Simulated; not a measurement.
# CsI3: one candidate structure

Aim: relax CsI3 from this start, structure reported for this formula (Pnma, No. 62), and see where it ends.

Program: an electronic-structure code. Level of theory: DFT PBE, scalar-relativistic, plane waves, PAW. These are calculated values, not measurements.

### Step 1. Starting point

It takes space group Pnma (No. 62, orthorhombic). Conventional cell: a = 11.090 Å, b = 6.860 Å, c = 9.980 Å, α = 90.00°, β = 90.00°, γ = 90.00°. Cs (site symmetry m) has 10 I at 3.70 to 4.27 Å as nearest neighbours. Around I (site symmetry m) lie 1 I at 3.04 Å and 4 Cs at 3.70 to 3.89 Å. I (site symmetry m) is surrounded by 2 I at 2.83 to 3.04 Å. Around I (site symmetry m) lie 3 I at 2.83 to 4.16 Å and 2 Cs at 3.93 to 4.03 Å.

As a file:

```cif
data_structure
_symmetry_space_group_name_H-M 'P 1'
_symmetry_Int_Tables_number 1
_cell_length_a 11.0900
_cell_length_b 6.8600
_cell_length_c 9.9800
_cell_angle_alpha 90.000
_cell_angle_beta 90.000
_cell_angle_gamma 90.000
_cell_volume 759.25
loop_
_atom_site_label
_atom_site_type_symbol
_atom_site_fract_x
_atom_site_fract_y
_atom_site_fract_z
_atom_site_occupancy
Cs1 Cs 0.82590 0.25000 0.46400 1
Cs2 Cs 0.32590 0.25000 0.03600 1
Cs3 Cs 0.17410 0.75000 0.53600 1
Cs4 Cs 0.67410 0.75000 0.96400 1
I1 I 0.16410 0.25000 0.35980 1
I2 I 0.66410 0.25000 0.14020 1
I3 I 0.83590 0.75000 0.64020 1
I4 I 0.33590 0.75000 0.85980 1
I5 I 0.37780 0.25000 0.55000 1
I6 I 0.87780 0.25000 0.95000 1
I7 I 0.62220 0.75000 0.45000 1
I8 I 0.12220 0.75000 0.05000 1
I9 I 0.56970 0.25000 0.73670 1
I10 I 0.06970 0.25000 0.76330 1
I11 I 0.43030 0.75000 0.26330 1
I12 I 0.93030 0.75000 0.23670 1
```

### Step 2. Quick check of gap, pressure and forces

input.yaml reads:

```yaml
crystal:
  lattice:
    - [11.09, 0.0, 0.0]
    - [0.0, 6.86, 0.0]
    - [0.0, 0.0, 9.98]
  atoms:
    - { symbol: Cs, position: [0.8259, 0.25, 0.464] }
    - { symbol: Cs, position: [0.3259, 0.25, 0.036] }
    - { symbol: Cs, position: [0.1741, 0.75, 0.536] }
    - { symbol: Cs, position: [0.6741, 0.75, 0.964] }
    - { symbol: I, position: [0.1641, 0.25, 0.3598] }
    - { symbol: I, position: [0.6641, 0.25, 0.1402] }
    - { symbol: I, position: [0.8359, 0.75, 0.6402] }
    - { symbol: I, position: [0.3359, 0.75, 0.8598] }
    - { symbol: I, position: [0.3778, 0.25, 0.55] }
    - { symbol: I, position: [0.8778, 0.25, 0.95] }
    - { symbol: I, position: [0.6222, 0.75, 0.45] }
    - { symbol: I, position: [0.1222, 0.75, 0.05] }
    - { symbol: I, position: [0.5697, 0.25, 0.7367] }
    - { symbol: I, position: [0.0697, 0.25, 0.7633] }
    - { symbol: I, position: [0.4303, 0.75, 0.2633] }
    - { symbol: I, position: [0.9303, 0.75, 0.2367] }
basis:
  ecutwfc: 420
kpoints:
  mp_grid: { grid: [2, 4, 2] }
hamiltonian:
  xc: pbe
scf:
  occupations: { method: gaussian, width: 0.1 }
  lower_state_search: "off"
output:
  forces: true
  stress: true
  eigenvalues: true
```

Command:

```sh
$ dft run input.yaml --threads 4 --pin off --max-ram 10240MiB --backend cpu --events-out ev --progress --plain --runs-dir out
```

Log, cut to the lines that bear on the results:

```text
[...]
SCF converged after 7 iterations
Free energy (F): -112851.195079 eV
[...]
E sigma→0 (E₀):  -112851.195079 eV
Fermi energy:    4.803641 eV
[...]
--- Forces (eV/Å), atoms counted from 1 ---
  atom   1  Cs     0.03410934     0.00000000     0.05242370
  atom   2  Cs     0.03410934     0.00000000    -0.05242370
  atom   3  Cs    -0.03410934     0.00000000    -0.05242370
  atom   4  Cs    -0.03410934     0.00000000     0.05242370
  atom   5  I     -0.04336260     0.00000000     0.02362819
  atom   6  I     -0.04336260     0.00000000    -0.02362819
  atom   7  I      0.04336260     0.00000000    -0.02362819
  atom   8  I      0.04336260     0.00000000     0.02362819
[...]
--- Stress (GPa, compression-positive) ---
        1.216275       0.000000       0.000000
        0.000000       0.815703       0.000000
        0.000000       0.000000       1.302147
  P = ⅓ Tr σ = 1.1114 GPa (11.114 kbar)
--- Band table (eV; the first three rows and the last of 12) ---
[...]
```

Wall time 38 s (4 threads of Intel Xeon Platinum 8259CL at 2.50GHz (Skylake/Cascade Lake), shared host); peak memory 2.8 GiB.

The probe gives pressure 1.1 GPa, largest force 0.32 eV/Å, gap on this mesh 1.92 eV. The gap decides the next run's mesh: 4×4×4 points and a smearing of 0.02 eV.

### Step 3. Relaxing cell and atoms

input.yaml: that of step 2 with these lines changed.

```diff
@@ -25,3 +25,3 @@
 kpoints:
-  mp_grid: { grid: [2, 4, 2] }
+  mp_grid: { grid: [4, 4, 4] }
 hamiltonian:
@@ -29,4 +29,3 @@
 scf:
-  occupations: { method: gaussian, width: 0.1 }
-  lower_state_search: "off"
+  occupations: { method: gaussian, width: 0.02 }
 output:
@@ -35 +34,6 @@
   eigenvalues: true
+relax:
+  adjacent_minimum: "off"
+  f_tol: 0.01
+  max_steps: 80
+  cell: { stress_tol: 0.05 }
```

Command:

```sh
$ dft run input.yaml --threads 4 --pin off --max-ram 10240MiB --backend cpu --events-out ev --progress --plain --runs-dir out
```

Log:

```text
Warning: RAYON_NUM_THREADS=4 ignored (pool sized by the plan → 4); use --threads N
Engine: dft, x86_64-unknown-linux-gnu
Pseudopotentials: kind: paw
Pseudopotential: Cs, paw, valence charge 9, recommended cutoff 420 eV (normal), Cs.paw
Pseudopotential: I, paw, valence charge 17, recommended cutoff 420 eV (normal), I.paw
Functional definition: PBE
  parameter kappa = 0.804
  parameter beta = 0.06672455060314922
  exchange = pbe_x(kappa = kappa, mu = beta*pi^2/3)
  correlation = pbe_c(beta = beta)
Crystal: 16 atoms, lattice volume = 759.252 Å³
Basis set: ecut = 420 eV, 14875 PW (Γ), exchange–correlation on 150×96×144 points (8 copies of the dense FFT grid, shifted against one another)
Bands: 144, of which v1, the nominal top of the filled ones, is band 120 counted from 1 (119 counted from 0)
Symmetry: 8 space group operations
Space group: Pnma (ITA 62), of the structure as read, at distance tolerance 9.1e-5 Å
k-points: 27 of 64
Non-local potential: Cs, projectors of the file, l = 0: 3, l = 1: 2, l = 2: 2, l = 3: 2
Non-local potential: I, projectors of the file, l = 0: 2, l = 1: 2, l = 2: 2, l = 3: 2
PAW form: soft (Blöchl's): semilocal exchange-correlation on the pseudo side does not see the compensation charge
PAW one-centre angular grid: Cs, 194 points (default); XC on 64 Gauss nodes
PAW one-centre angular grid: I, 590 points (default); XC on 64 Gauss nodes
Initial density: superposition of atomic densities (neutral atoms: chi_scale 0, normalization atom), corrected by the library's trained network
Initial wavefunctions: pseudopotential atomic-orbital guess
Functional: x = pbe(κ = 0.804, μ = 0.2195149727645171), c = pbe(β = 0.06672455060314922)
SCF iter   1: F=—  HF=-112851.194485 eV  |F-HF|=—  |Δ(HF+E_count)|=         —  Δρ=8.66e-4  dr2=6.66e-3  ethr=1.77e-3  ⟨swp⟩=8.4  Hψ=17604  notcnv=0  defer=185
preconditioner: auto → Resta (q_TF=auto, 2.252 Å⁻¹)  ε∞=3.0  [insulator: Δε(μ)=1.915 eV  Ē_g=10.139 eV  σ=0.020 eV  W_gap=1.00  n_scr=152 (ndim 8)  ℏωp=14.3 eV  f_vac=0.096  D(μ)=0.00/eV (n_scr^D=0)  ε∞_Penn≈3.0]
SCF iter   2: F=—  HF=-112851.194822 eV  |F-HF|=—  |Δ(HF+E_count)|=   3.37e-4  Δρ=4.82e-4  dr2=1.91e-3  ethr=2.77e-6  ⟨swp⟩=3.0  Hψ=8202  notcnv=0  defer=540
SCF iter   3: F=—  HF=-112851.195844 eV  |F-HF|=—  |Δ(HF+E_count)|=   1.02e-3  Δρ=1.55e-4  dr2=2.42e-4  ethr=7.96e-7  ⟨swp⟩=3.0  Hψ=6596  notcnv=0  defer=540
SCF iter   4: F=—  HF=-112851.195948 eV  |F-HF|=—  |Δ(HF+E_count)|=   1.04e-4  Δρ=6.15e-5  dr2=4.18e-5  ethr=1.01e-7  ⟨swp⟩=2.0  Hψ=4752  notcnv=0  defer=540
SCF iter   5: F=—  HF=-112851.195855 eV  |F-HF|=—  |Δ(HF+E_count)|=   9.24e-5  Δρ=1.80e-5  dr2=4.41e-6  ethr=1.74e-8  ⟨swp⟩=2.0  Hψ=6588  notcnv=0  defer=540
SCF iter   6: F=—  HF=-112851.195858 eV  |F-HF|=—  |Δ(HF+E_count)|=   2.67e-6  Δρ=6.13e-6  dr2=6.17e-7  ethr=1.84e-9  ⟨swp⟩=2.0  Hψ=6588  notcnv=0  defer=540
SCF iter   7: F=-112851.195858 eV  HF=-112851.195858 eV  |F-HF|=2.57e-8  |Δ(HF+E_count)|=   2.55e-7  Δρ=2.30e-6  dr2=6.27e-8  ethr=4.17e-11  ⟨swp⟩=16.1  Hψ=22184  notcnv=0
SCF 1 converged in 7 iterations: F = -112851.195858 eV  dr2 = 6.27e-8
relax step   1: F+E_penalty+E_count = -112851.19585815 eV  Δ(F+E_penalty+E_count) = +0.000e0 eV  max|allowed force component| = 2.576e-1 eV/Å  Δτ_max = 0.0000 Å  P = +1.111 GPa  Ω = 759.252 Å³  (7 SCF iters, dr2 threshold 1.00e-7 eV, accepted)
[... from here on, the SCF cycles and remarks between the steps are left out ...]
relax step   2: F+E_penalty+E_count = -112851.39089657 eV  Δ(F+E_penalty+E_count) = -1.950e-1 eV  max|allowed force component| = 6.576e-2 eV/Å  Δτ_max = 0.0832 Å  P = +0.433 GPa  Ω = 796.687 Å³  energy of the carried Pulay correction = -2.473e-3 eV  (7 SCF iters, dr2 threshold 1.60e-6 eV, accepted)
relax step   3: F+E_penalty+E_count = -112851.46707332 eV  Δ(F+E_penalty+E_count) = -7.618e-2 eV  max|allowed force component| = 3.772e-2 eV/Å  Δτ_max = 0.0691 Å  P = +0.047 GPa  Ω = 842.668 Å³  energy of the carried Pulay correction = -5.352e-3 eV  (7 SCF iters, dr2 threshold 6.21e-7 eV, accepted)
relax step   4: F+E_penalty+E_count = -112851.47388610 eV  Δ(F+E_penalty+E_count) = -6.813e-3 eV  max|allowed force component| = 1.497e-2 eV/Å  Δτ_max = 0.0404 Å  P = +0.010 GPa  Ω = 854.258 Å³  energy of the carried Pulay correction = -6.052e-3 eV  (7 SCF iters, dr2 threshold 8.89e-8 eV, accepted)
relax step   5: F+E_penalty+E_count = -112851.47402670 eV  Δ(F+E_penalty+E_count) = -1.406e-4 eV  max|allowed force component| = 2.831e-2 eV/Å  Δτ_max = 0.0292 Å  P = +0.025 GPa  Ω = 852.351 Å³  energy of the carried Pulay correction = -5.938e-3 eV  (7 SCF iters, dr2 threshold 1.40e-8 eV, accepted)
relax step   6: F+E_penalty+E_count = -112851.47711198 eV  Δ(F+E_penalty+E_count) = -3.085e-3 eV  max|allowed force component| = 7.657e-3 eV/Å  Δτ_max = 0.0209 Å  P = -0.003 GPa  Ω = 856.561 Å³  energy of the carried Pulay correction = -6.190e-3 eV  (7 SCF iters, dr2 threshold 5.01e-8 eV, accepted)
relax step   7: F+E_penalty+E_count = -112851.47778551 eV  Δ(F+E_penalty+E_count) = -6.735e-4 eV  max|allowed force component| = 2.609e-3 eV/Å  Δτ_max = 0.0150 Å  P = -0.005 GPa  Ω = 856.736 Å³  energy of the carried Pulay correction = -6.201e-3 eV  (9 SCF iters, accepted)
relax step   8: F+E_penalty+E_count = -112851.47811054 eV  Δ(F+E_penalty+E_count) = -3.250e-4 eV  max|allowed force component| = 2.654e-3 eV/Å  Δτ_max = 0.0120 Å  P = -0.003 GPa  Ω = 856.725 Å³  energy of the carried Pulay correction = -6.200e-3 eV  (9 SCF iters, accepted)
relax step   9: F+E_penalty+E_count = -112851.48311741 eV  Δ(F+E_penalty+E_count) = -5.007e-3 eV  max|allowed force component| = 2.637e-3 eV/Å  Δτ_max = 0.0000 Å  P = -0.004 GPa  Ω = 856.725 Å³  stress off target by 1.47e-2 GPa  SCF on the basis re-selected at this cell (its energy is not comparable with the rows above)  (10 SCF iters)
basis re-selected at this cell: Δ(F+E_penalty+E_count) = -5.007e-3 eV, ΔP = -0.001 GPa vs the last step (what re-selecting the basis moved, of the pressure what is left beyond the Pulay correction that the steps carried, after the strain that the cell walked since its last selection, with what the two solves' SCF thresholds leave and, on support functions, any second-order correction that the steps lacked; it is no measure of the basis error at this ecutwfc). The dense FFT grid was sized anew with the basis: this SCF ran on 80×50×72 points, the steps before it on 75×48×72, so part of this shift can come from that change (see relax.cell in the input reference). This SCF's stress stands 1.47e-2 GPa from its target on what of the cell is left free (relax.cell.stress_tol is 5.00e-2 GPa) and its largest allowed force component is 2.64e-3 eV/Å (relax.f_tol is 1.00e-2 eV/Å): within both
SCF converged after 10 iterations
Free energy (F): -112851.483117 eV
Harris-Foulkes:  -112851.483117 eV  (|F-HF|=0.00e0)
Internal energy: -112851.483117 eV  (E = F + TS)
E sigma→0 (E₀):  -112851.483117 eV
Fermi energy:    3.692123 eV
--- Per-component energies (eV) ---
  E_band       = -5296.156459
  E_kinetic    = 2828.717001
  E_local      = -29805.601442  (includes V_loc(G=0)·N_el)
  E_nonlocal   = -975.943014
  E_hartree    = 14882.966361
  E_xc         = -2231.360954
  E_vxc        = -2044.320440  (∫ρ·V_xc dr)
  E_paw        = -78052.268477  (= ΣΔE_a)
  E_vpaw       = -5064.941094  (= ΣTr[D̂ρ^β])
  E_aug_tail   = -0.000107  (compensation charges beyond the density's cutoff)
  E_ewald      = -19497.992486
  E_smearing   = -0.000000  (= −TS)
  E_closure    = 0.000000  (closes the sum)
  Σ components = -112851.483117   (vs F -112851.483117, Δ=0.00e0)
--- Forces (eV/Å), atoms counted from 1 ---
  atom   1  Cs     0.00033816     0.00000000    -0.00126882
  atom   2  Cs     0.00033816     0.00000000     0.00126882
  atom   3  Cs    -0.00033816     0.00000000     0.00126882
  atom   4  Cs    -0.00033816     0.00000000    -0.00126882
  atom   5  I     -0.00035043     0.00000000     0.00057624
  atom   6  I     -0.00035043     0.00000000    -0.00057624
  atom   7  I      0.00035043     0.00000000    -0.00057624
  atom   8  I      0.00035043     0.00000000     0.00057624
  atom   9  I      0.00263664     0.00000000    -0.00188556
  atom  10  I      0.00263664     0.00000000     0.00188556
  atom  11  I     -0.00263664     0.00000000     0.00188556
  atom  12  I     -0.00263664     0.00000000    -0.00188556
  atom  13  I     -0.00241531    -0.00000000     0.00068035
  atom  14  I     -0.00241531     0.00000000    -0.00068035
  atom  15  I      0.00241531     0.00000000    -0.00068035
  atom  16  I      0.00241531     0.00000000     0.00068035
  max |Σ_I F_I| component: 7.59e-19 eV/Å
--- Stress (GPa, compression-positive) ---
       -0.008762       0.000000      -0.000000
        0.000000       0.011286       0.000000
       -0.000000       0.000000      -0.014718
  P = ⅓ Tr σ = -0.0041 GPa (-0.041 kbar)
--- Band table (eV; the first three rows and the last of 27) ---
  k-point 0: bands = ["-41.7869", "-41.7869", "-41.7869", "-41.7869", "-41.6739", "-41.6739", "-41.6739", "-41.6739", "-41.6725", "-41.6725", "-41.6725", "-41.6725", "-41.3242", "-41.3242", "-41.3242", "-41.3242", "-41.3240", "-41.3240", "-41.3240", "-41.3240", "-41.0972", "-41.0972", "-41.0972", "-41.0972", "-41.0319", "-41.0319", "-41.0319", "-41.0319", "-41.0212", "-41.0212", "-41.0212", "-41.0212", "-40.8947", "-40.8947", "-40.8947", "-40.8947", "-40.8466", "-40.8466", "-40.8466", "-40.8466", "-40.8429", "-40.8429", "-40.8429", "-40.8429", "-40.8188", "-40.8188", "-40.8188", "-40.8188", "-40.8182", "-40.8182", "-40.8182", "-40.8182", "-40.6979", "-40.6979", "-40.6979", "-40.6979", "-40.6972", "-40.6972", "-40.6972", "-40.6972", "-17.6975", "-17.6967", "-17.6950", "-17.6945", "-9.6153", "-9.5243", "-9.5070", "-9.4732", "-8.5200", "-8.4980", "-8.4871", "-8.3622", "-7.7543", "-7.7524", "-7.7284", "-7.6900", "-4.5785", "-4.5633", "-4.5588", "-4.5433", "-4.5382", "-4.5314", "-4.5267", "-4.5178", "-4.5020", "-4.4889", "-4.4869", "-4.4729", "-0.9352", "-0.8764", "-0.7280", "-0.6578", "0.6518", "0.7885", "0.8445", "0.9169", "1.0839", "1.1109", "1.1373", "1.2876", "1.3522", "1.3759", "1.5059", "1.5908", "1.7224", "1.8719", "1.9137", "1.9193", "1.9535", "1.9739", "2.0692", "2.2246", "2.2800", "2.4172", "2.4283", "2.4413", "2.4581", "2.6187", "2.6496", "2.7241", "4.6991", "4.7445", "4.7735", "4.8508", "6.8915", "7.8392", "7.9222", "8.1245", "8.1347", "8.2617", "8.3648", "8.4692", "8.5342", "8.7640", "8.9480", "8.9673", "8.9928", "9.0260", "9.0495", "9.0835", "9.1711", "9.3336", "9.4290", "9.4361"]
[... 3 lines left out ...]
--- Relaxed structure (8 steps of the walk, 8 accepted, 1 SCFs on fresh bases) ---
  F+E_penalty+E_count = -112851.48311741 eV   max|allowed force component| = 2.637e-3 eV/Å   (the final SCF, on the basis selected at the relaxed cell)
  cell:  # Å, volume = 856.7247 Å³
    - [11.27353201958317, 0.0, 0.0]
    - [0.0, 7.229794689370219, 0.0]
    - [0.0, 0.0, 10.511273482315561]
  atoms:
    - { symbol: Cs, position: [0.8190234689271184, 0.25, 0.46994924156991397] }
    - { symbol: Cs, position: [0.3190234689271184, 0.25, 0.030050758430086234] }
    - { symbol: Cs, position: [0.1809765310728816, 0.7500000000000001, 0.5300507584300862] }
    - { symbol: Cs, position: [0.6809765310728817, 0.7500000000000001, 0.9699492415699139] }
    - { symbol: I, position: [0.16497276796966864, 0.25, 0.36807123334686853] }
    - { symbol: I, position: [0.6649727679696686, 0.25, 0.13192876665313155] }
    - { symbol: I, position: [0.8350272320303312, 0.7500000000000001, 0.6319287666531317] }
    - { symbol: I, position: [0.3350272320303314, 0.7500000000000001, 0.8680712333468686] }
    - { symbol: I, position: [0.3673313077822846, 0.25, 0.5564903774023195] }
    - { symbol: I, position: [0.867331307782285, 0.25, 0.9435096225976809] }
    - { symbol: I, position: [0.6326686922177154, 0.7500000000000001, 0.4435096225976807] }
    - { symbol: I, position: [0.1326686922177154, 0.7500000000000001, 0.0564903774023194] }
    - { symbol: I, position: [0.5620059661711371, 0.25, 0.7373393112780424] }
    - { symbol: I, position: [0.06200596617113711, 0.25, 0.7626606887219579] }
    - { symbol: I, position: [0.4379940338288629, 0.7500000000000001, 0.2626606887219577] }
    - { symbol: I, position: [0.9379940338288627, 0.7500000000000001, 0.23733931127804234] }
```

It took 15 min on 4 threads of Intel Xeon Platinum 8259CL at 2.50GHz (Skylake/Cascade Lake), shared host; peak memory 4.1 GiB.

Step by step:

| step | energy from step 1 (eV/cell) | largest force component (eV/Å) | pressure (GPa) | volume (Å³) |
| --- | --- | --- | --- | --- |
| 1 | 0.0000 | 0.2576 | 1.11 | 759.25 |
| 2 | -0.1950 | 0.0658 | 0.43 | 796.69 |
| 3 | -0.2712 | 0.0377 | 0.05 | 842.67 |
| 4 | -0.2780 | 0.0150 | 0.01 | 854.26 |
| 5 | -0.2782 | 0.0283 | 0.03 | 852.35 |
| 6 | -0.2813 | 0.0077 | 0.00 | 856.56 |
| 7 | -0.2819 | 0.0026 | -0.01 | 856.74 |
| 8 | -0.2823 | 0.0027 | 0.00 | 856.72 |
| 9 | -0.2873 | 0.0026 | 0.00 | 856.72 |

Step 1 is the start. Step 9 repeats the geometry before it on a plane-wave basis chosen anew for that cell, so its energy need not be comparable with the rows above.

|  | before | after | change |
| --- | --- | --- | --- |
| a (Å) | 11.090 | 11.274 | +1.7 % |
| b (Å) | 6.860 | 7.230 | +5.4 % |
| c (Å) | 9.980 | 10.511 | +5.3 % |
| volume (Å³/atom) | 47.45 | 53.55 | +12.8 % |
| shortest distance (Å) | 2.829 | 2.903 | +2.6 % |
| space group (0.01 Å) | Pnma | Pnma | same |

The run keeps the 8 symmetry operations of the start, so it could not have lowered the symmetry.

[end of part 1 of 2]
